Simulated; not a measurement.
## Molecular dynamics of Li₇B₄F₂₀

Input file:

```yaml
accuracy: low
crystal:
  lattice:
    - [5.306597, 0.0, 0.0]
    - [0.0, 5.306597, 0.0]
    - [0.0, 0.0, 12.227454]
  atoms:
    - { symbol: Li, position: [0.20730122, 0.58739654, 0.91029084] }
    - { symbol: Li, position: [0.5130081, 0.26818831, 0.10202936] }
    - { symbol: Li, position: [0.21430458, 0.03363227, 0.38960964] }
    - { symbol: B, position: [0.00011583, 0.03735008, 0.02747329] }
    - { symbol: B, position: [0.01563048, 0.5176956, 0.22715872] }
    - { symbol: F, position: [0.47503539, 0.05708568, 0.23980928] }
    - { symbol: F, position: [-0.01747419, -0.0423642, 0.49273599] }
    - { symbol: F, position: [0.8351629, 0.0581932, 0.10955557] }
    - { symbol: F, position: [0.03987209, 0.3118514, 0.29757528] }
    - { symbol: F, position: [0.49644713, 0.28551087, 0.75614838] }
    - { symbol: F, position: [0.25264681, 0.00286562, 0.05706869] }
    - { symbol: F, position: [0.18317439, 0.49647259, 0.14696772] }
    - { symbol: F, position: [0.54364265, 0.63899165, 0.40946499] }
    - { symbol: F, position: [0.56041189, 0.18157006, 0.44333058] }
    - { symbol: F, position: [0.30701328, -0.07745031, 0.67145332] }
    - { symbol: Li, position: [0.75075771, -0.07727423, 0.37533035] }
    - { symbol: Li, position: [0.56260103, 0.76622898, 0.05660902] }
    - { symbol: Li, position: [0.06768078, 0.62949423, 0.64475347] }
    - { symbol: Li, position: [0.74814754, 0.46626023, 0.86396875] }
    - { symbol: B, position: [0.53447915, 0.45277587, 0.48868841] }
    - { symbol: B, position: [0.45627285, -0.01035132, 0.75147403] }
    - { symbol: F, position: [-0.00383887, 0.54483326, 0.7819705] }
    - { symbol: F, position: [0.50589652, 0.50267925, -0.02669787] }
    - { symbol: F, position: [0.29759196, 0.43149341, 0.53602626] }
    - { symbol: F, position: [0.35982886, 0.92266438, 0.85546102] }
    - { symbol: F, position: [0.05903572, 0.72035651, 0.30100188] }
    - { symbol: F, position: [0.71475539, 0.5319795, 0.57237361] }
    - { symbol: F, position: [0.69003145, -0.09916071, 0.75376238] }
    - { symbol: F, position: [-0.03520978, 0.20890134, 0.95335245] }
    - { symbol: F, position: [-0.05520897, 0.80533121, 0.98164231] }
    - { symbol: F, position: [0.76418178, 0.54742396, 0.18179824] }
basis:
  ecutwfc: 420.0
kpoints:
  mp_grid: { grid: [2, 2, 1] }
hamiltonian:
  xc: pbe
scf:
  occupations: { method: fermi_dirac, width: 0.05 }
  lower_state_search: "off"
md:
  timestep: 1
  n_steps: 150
  ensemble: nvt_langevin
  temperature: 910.0
  initial_velocities: maxwell_boltzmann
  seed: 331222
  friction: 0.02
```

Run as:

```bash
$ dft run input.yaml --threads 1 --pin off --max-ram 3072MiB --backend cpu --events-out ev --progress --plain --runs-dir out
```

It goes on from the last frame of an earlier run, with new velocities.

Output, in part (step lines):

```
md step     0: t =     0.00 fs  T =   880.6 K  F+E_penalty+E_count = -18252.39912354 eV  E_kin = 3.528798 eV  (31 SCF iters)
md step     1: t =     1.00 fs  T =   855.4 K  F+E_penalty+E_count = -18252.38329165 eV  E_kin = 3.427749 eV  (19 SCF iters)
md step     2: t =     2.00 fs  T =   795.2 K  F+E_penalty+E_count = -18252.38881442 eV  E_kin = 3.186450 eV  (18 SCF iters)
md step     3: t =     3.00 fs  T =   825.5 K  F+E_penalty+E_count = -18252.41970223 eV  E_kin = 3.307966 eV  (18 SCF iters)
md step     4: t =     4.00 fs  T =   896.7 K  F+E_penalty+E_count = -18252.45967997 eV  E_kin = 3.593094 eV  (19 SCF iters)
md step     5: t =     5.00 fs  T =   865.0 K  F+E_penalty+E_count = -18252.47555664 eV  E_kin = 3.465997 eV  (11 SCF iters)
md step     6: t =     6.00 fs  T =   919.6 K  F+E_penalty+E_count = -18252.45625827 eV  E_kin = 3.684868 eV  (11 SCF iters)
md step     7: t =     7.00 fs  T =   845.1 K  F+E_penalty+E_count = -18252.41538850 eV  E_kin = 3.386245 eV  (11 SCF iters)
[... lines left out ...]
md step   150: t =   150.00 fs  T =   990.8 K  F+E_penalty+E_count = -18252.14846806 eV  E_kin = 3.970327 eV  (18 SCF iters)
```

The steps, from the saved trajectory:

| time (fs) | T (K) | potential energy less start (eV) |
| --- | --- | --- |
| 0.0 | 881 | 0.000 |
| 5.0 | 865 | -0.076 |
| 10.0 | 832 | -0.016 |
| 15.0 | 784 | -0.008 |
| 20.0 | 739 | 0.237 |
| 25.0 | 771 | 0.097 |
| 30.0 | 729 | 0.226 |
| 35.0 | 795 | 0.361 |
| 40.0 | 882 | 0.300 |
| 45.0 | 785 | 0.315 |
| 50.0 | 798 | 0.280 |
| 55.0 | 789 | 0.166 |
| 60.0 | 801 | 0.350 |
| 65.0 | 859 | 0.237 |
| 70.0 | 1061 | 0.168 |
| 75.0 | 938 | 0.689 |
| 80.0 | 1066 | 0.756 |
| 85.0 | 1228 | 0.341 |
| 90.0 | 991 | 0.598 |
| 95.0 | 846 | 1.304 |
| 100.0 | 708 | 1.693 |
| 105.0 | 767 | 1.482 |
| 110.0 | 747 | 1.198 |
| 115.0 | 778 | 0.997 |
| 120.0 | 718 | 0.887 |
| 125.0 | 727 | 0.925 |
| 130.0 | 787 | 0.844 |
| 135.0 | 687 | 0.912 |
| 140.0 | 841 | 0.643 |
| 145.0 | 945 | 0.521 |
| 150.0 | 991 | 0.251 |

The run went to its last step. A run of 0.15 ps of so small a system gives no equilibrium averages. Limits of this set-up: coarse k mesh, odd electron count without spin, low accuracy level.

Mean squared displacements from the first frame to the last, about the centre of mass: Li 0.40 Å², B 0.16 Å², F 0.21 Å².

Last frame:

```xyz
31
Lattice="5.3066 0.0000 0.0000 0.0000 5.3066 0.0000 0.0000 0.0000 12.2275" Properties=species:S:1:pos:R:3
Li 1.508 3.061 10.124
Li 2.670 1.346 1.542
Li 1.095 -0.212 4.649
B 0.045 0.582 -0.142
B -0.142 3.078 2.887
F 2.633 -0.115 3.351
F -0.026 -0.487 6.142
F 4.247 0.815 0.778
F 0.116 1.912 3.558
F 2.772 1.686 9.339
F 1.307 0.461 0.599
F 0.865 3.027 1.845
F 2.593 3.143 4.976
F 2.824 0.820 5.527
F 1.979 -0.148 8.073
Li 3.859 -0.390 5.002
Li 3.712 3.783 0.590
Li -0.017 3.763 7.584
Li 3.947 2.831 10.315
B 2.609 2.176 6.107
B 2.628 0.178 9.166
F 0.117 3.016 9.164
F 2.768 2.881 -0.720
F 1.459 2.228 6.769
F 2.182 5.054 10.350
F -0.161 4.209 3.654
F 3.732 2.277 7.018
F 4.037 -0.229 8.863
F 0.014 1.746 11.404
F -0.449 4.710 11.337
F 3.838 2.952 2.219
```

The run took 18 min on 1 thread of Intel(R) Xeon(R) Platinum 8488C (Sapphire Rapids), on a shared host, peak memory 0.71 GiB.
